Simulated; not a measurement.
# H3OPSeSi: one molecule under many settings, part 2 of 2

Gaussian basis; the settings change from run to run.

## (9) SVWN5/6-31G*

This run has charge -1, multiplicity 2, the search for lower states set to light.

The input, in.yaml:

```yaml
crystal:
  periodic: [false, false, false]
  atoms:
    - {symbol: O, position_ang: [-0.502831, -1.774535, -0.012183]}
    - {symbol: P, position_ang: [-0.547543, -0.464817, 0.995663]}
    - {symbol: Si, position_ang: [0.085524, 1.121593, -0.437091]}
    - {symbol: Se, position_ang: [1.615835, 0.390768, 1.023675]}
    - {symbol: H, position_ang: [-0.420483, -2.587515, 0.496865]}
    - {symbol: H, position_ang: [0.251424, 0.745921, -1.858640]}
    - {symbol: H, position_ang: [-0.420629, 2.500588, -0.254089]}
basis:
  gaussian: {orbitals: "6-31G*"}
total_charge: -1
magnetization: {spin_polarized: true, initial_magnetization: 1}
hamiltonian: {xc: {name: SVWN5}}
scf: {lower_state_search: light}
output: {forces: true}
```

Started as:

```sh
> dft run in.yaml --threads 2 --pin off --events-out ev --progress --plain --max-ram 4352MiB
```

The program printed:

```text
Functional definition: SVWN5
  name "SVWN5"
  cite "Dirac, Proc. Camb. Phil. Soc. 26, 376 (1930) doi:10.1017/S0305004100016108"
  cite "Slater, Phys. Rev. 81, 385 (1951) doi:10.1103/PhysRev.81.385"
  cite "Vosko, Wilk & Nusair, Can. J. Phys. 58, 1200 (1980) doi:10.1139/p80-159"
  exchange = slater_x
  correlation = vwn5_c
1051 factors; their error is unknown
mean field evaluation 1: about -84427.9435 eV, gradient 1.9e1 eV
mean field evaluation 2: about -84418.2981 eV, gradient 3.9e1 eV
mean field evaluation 4: about -84429.2262 eV, gradient 1.1e1 eV
mean field evaluation 8: about -84430.1761 eV, gradient 1.2e0 eV
mean field evaluation 16: about -84430.1073 eV, gradient 3.2e-3 eV
mean field evaluation 32: about -84430.1073 eV, gradient 1.2e-6 eV
mean field -84430.10730452 eV, -3102.7492146590 hartree, gradient 1.2e-6 eV, S^2 0.751293; 7 other end points of the search recorded, 0 dependent functions left out
the calculation of the forces begins
reference -84430.10733485 eV, -3102.7492157736 hartree; 38, 37 occupied and 56, 57 virtual orbitals, 1051 factors
Total energy: -84430.10733485 eV, -3102.7492157736 hartree
Atom 0 at    -0.502831    -1.774535    -0.012183 Å, force     0.232999    -0.344338    -1.721464 eV/Å
Atom 1 at    -0.547543    -0.464817     0.995663 Å, force    -2.020676     0.356049     1.353220 eV/Å
Atom 2 at     0.085524     1.121593    -0.437091 Å, force    -0.503964     0.039626    -0.423309 eV/Å
Atom 3 at     1.615835     0.390768     1.023675 Å, force     2.411542     0.112560     0.542150 eV/Å
Atom 4 at    -0.420483    -2.587515     0.496865 Å, force     0.044575    -0.524410     0.657053 eV/Å
Atom 5 at     0.251424     0.745921    -1.858640 Å, force     0.087570    -0.014457    -0.389967 eV/Å
Atom 6 at    -0.420629     2.500588    -0.254089 Å, force    -0.252047     0.374971    -0.017682 eV/Å
Dipole moment:     0.116472    -0.468454     0.249080 e Å
```

Run time: 7.5 s. Hardware: 2 threads of AMD EPYC, shared host.

Largest force 2.474 eV/Å, ⟨S²⟩ 0.751.

## (10) B97M-V/def2-SVP

This run has charge -1, multiplicity 2, atoms shaken by 0.15 Å.

The input, in.yaml:

```yaml
crystal:
  periodic: [false, false, false]
  atoms:
    - {symbol: O, position_ang: [-0.426304, -1.770564, 0.072535]}
    - {symbol: P, position_ang: [-0.457410, -0.372748, 0.868869]}
    - {symbol: Si, position_ang: [0.002868, 1.010759, -0.399146]}
    - {symbol: Se, position_ang: [1.423261, 0.570985, 0.990920]}
    - {symbol: H, position_ang: [-0.424385, -2.526898, 0.705581]}
    - {symbol: H, position_ang: [-0.102343, 0.943926, -1.843179]}
    - {symbol: H, position_ang: [-0.549915, 2.448043, -0.254278]}
basis:
  gaussian: {orbitals: def2-SVP}
total_charge: -1
magnetization: {spin_polarized: true, initial_magnetization: 1}
hamiltonian: {xc: {name: B97M-V}}
output: {forces: true}
```

Launched as before.

The program printed:

```text
Functional definition: B97M-V
  name "B97M-V"
  cite "Mardirossian & Head-Gordon, J. Chem. Phys. 142, 074111 (2015) doi:10.1063/1.4907719"
  cite "Becke, J. Chem. Phys. 107, 8554 (1997) doi:10.1063/1.475007"
  cite "Vydrov & Van Voorhis, J. Chem. Phys. 133, 244103 (2010) doi:10.1063/1.3521275"
  # Of w^i u^j: cxij and so on, Table III.
  parameter cx00 = 1.000
  parameter cx01 = 1.308
  parameter cx02 = 1.901
  parameter cx10 = 0.416
  parameter cx11 = 3.070
  parameter css00 = 1.000
  parameter css02 = -1.855
  parameter css10 = -5.668
  parameter css32 = -20.497
  parameter css42 = -20.364
  parameter cos00 = 1.000
  parameter cos01 = 1.573
  parameter cos03 = -6.298
  parameter cos10 = 2.535
  parameter cos32 = -6.427
  parameter b = 6.0
  parameter c = 0.01
  gx(w, u) = cx00 + cx01*u + cx02*u^2 + (cx10 + cx11*u)*w
  gss(w, u) = css00 + css02*u^2 + css10*w + (css32*w^3 + css42*w^4)*u^2
  gos(w, u) = cos00 + cos01*u + cos03*u^3 + cos10*w + cos32*w^3*u^2
  exchange = spin_sum(e_x_unif_s*gx(b97_w, b97_u_x))
  correlation = spin_sum(e_c_pw_mod_same_spin*gss(b97_w, b97_u_same))
      + integral(e_c_pw_mod_opposite_spin*gos(b97_w_opposite, b97_u_opposite)) + vv10(b, c)
1066 factors; their error is unknown
mean field evaluation 1: about -84576.3622 eV, gradient 1.7e1 eV
mean field evaluation 2: about -84574.2167 eV, gradient 2.5e1 eV
mean field evaluation 4: about -84577.8838 eV, gradient 1.7e0 eV
mean field evaluation 8: about -84577.9052 eV, gradient 9.3e-2 eV
mean field evaluation 16: about -84577.7732 eV, gradient 5.1e-4 eV
mean field -84577.77317103 eV, -3108.1758351617 hartree, gradient 7.2e-5 eV, S^2 0.752202; 1 other end points of the search recorded, 0 dependent functions left out
the calculation of the forces begins
reference -84577.77322037 eV, -3108.1758369748 hartree; 38, 37 occupied and 59, 60 virtual orbitals, 1066 factors
Total energy: -84577.77322037 eV, -3108.1758369748 hartree
Atom 0 at    -0.426304    -1.770564     0.072535 Å, force     0.079587    -3.241194    -1.927578 eV/Å
Atom 1 at    -0.457410    -0.372748     0.868869 Å, force    -4.931604    -3.029946     5.164969 eV/Å
Atom 2 at     0.002868     1.010759    -0.399146 Å, force    -2.636900     5.415910    -5.553856 eV/Å
Atom 3 at     1.423261     0.570985     0.990920 Å, force     7.332695     1.125508     3.721020 eV/Å
Atom 4 at    -0.424385    -2.526898     0.705581 Å, force    -0.183666    -0.233464     0.215354 eV/Å
Atom 5 at    -0.102343     0.943926    -1.843179 Å, force     0.041413    -0.115329    -1.745065 eV/Å
Atom 6 at    -0.549915     2.448043    -0.254278 Å, force     0.298474     0.078515     0.125156 eV/Å
Dipole moment:     0.403613    -0.066877     0.275822 e Å
```

Run time: 23 s. Hardware: 2 threads of AMD EPYC, shared host; peak memory 0.32 GiB.

Largest force 8.299 eV/Å, ⟨S²⟩ 0.752.

## (11) All runs side by side

```csv
level,charge,multiplicity,geometry,functions,energy (eV),time
wB97X-V/6-31G*,0,1,scaled,94,-84592.424,14 s
PBEsol/6-31G,0,1,relaxed,70,-84497.387,5.5 s
B3LYP5/aug-cc-pVDZ,0,1,relaxed,140,-84606.570,14 s
PBE-QIDH/def2-TZVPD,0,1,relaxed,210,-84584.298,25 s
SVWN5/aug-cc-pVDZ,1,2,scaled,140,-84428.312,25 s
wB97/STO-3G,0,1,relaxed,44,-83663.632,14 s
PBE0/cc-pVTZ,0,1,shaken,183,-84599.093,10 s
SVWN5/6-31G*,-1,2,relaxed,94,-84430.107,7.5 s
B97M-V/def2-SVP,-1,2,shaken,97,-84577.773,23 s
```

## (12) Outcome

The summary covers parts 1 to 2.

| quantity | value |
| --- | --- |
| runs | 9 |
| quickest | PBEsol/6-31G, 5.5 s |
| slowest | PBE-QIDH/def2-TZVPD, 25 s |
| spread of total energies, same state and geometry | 942.9 eV |
| dipole, same state and geometry | 0.98 to 2.44 D |

In words: Run time spans a factor of 5, from PBEsol/6-31G to PBE-QIDH/def2-TZVPD. The jobs differ in tasks and options as well as level. Total energies at one charge and spin differ by 943 eV between levels, so only differences within one level mean anything. At the PBE0-D4/def2-TZVP geometry and in the same state, runs without warnings or point charges leave forces up to 4.07 eV/Å (PBEsol/6-31G), against 7.0 eV/Å where the atoms were moved. At that geometry and state the dipole changes by 148 % between the lowest and highest value.
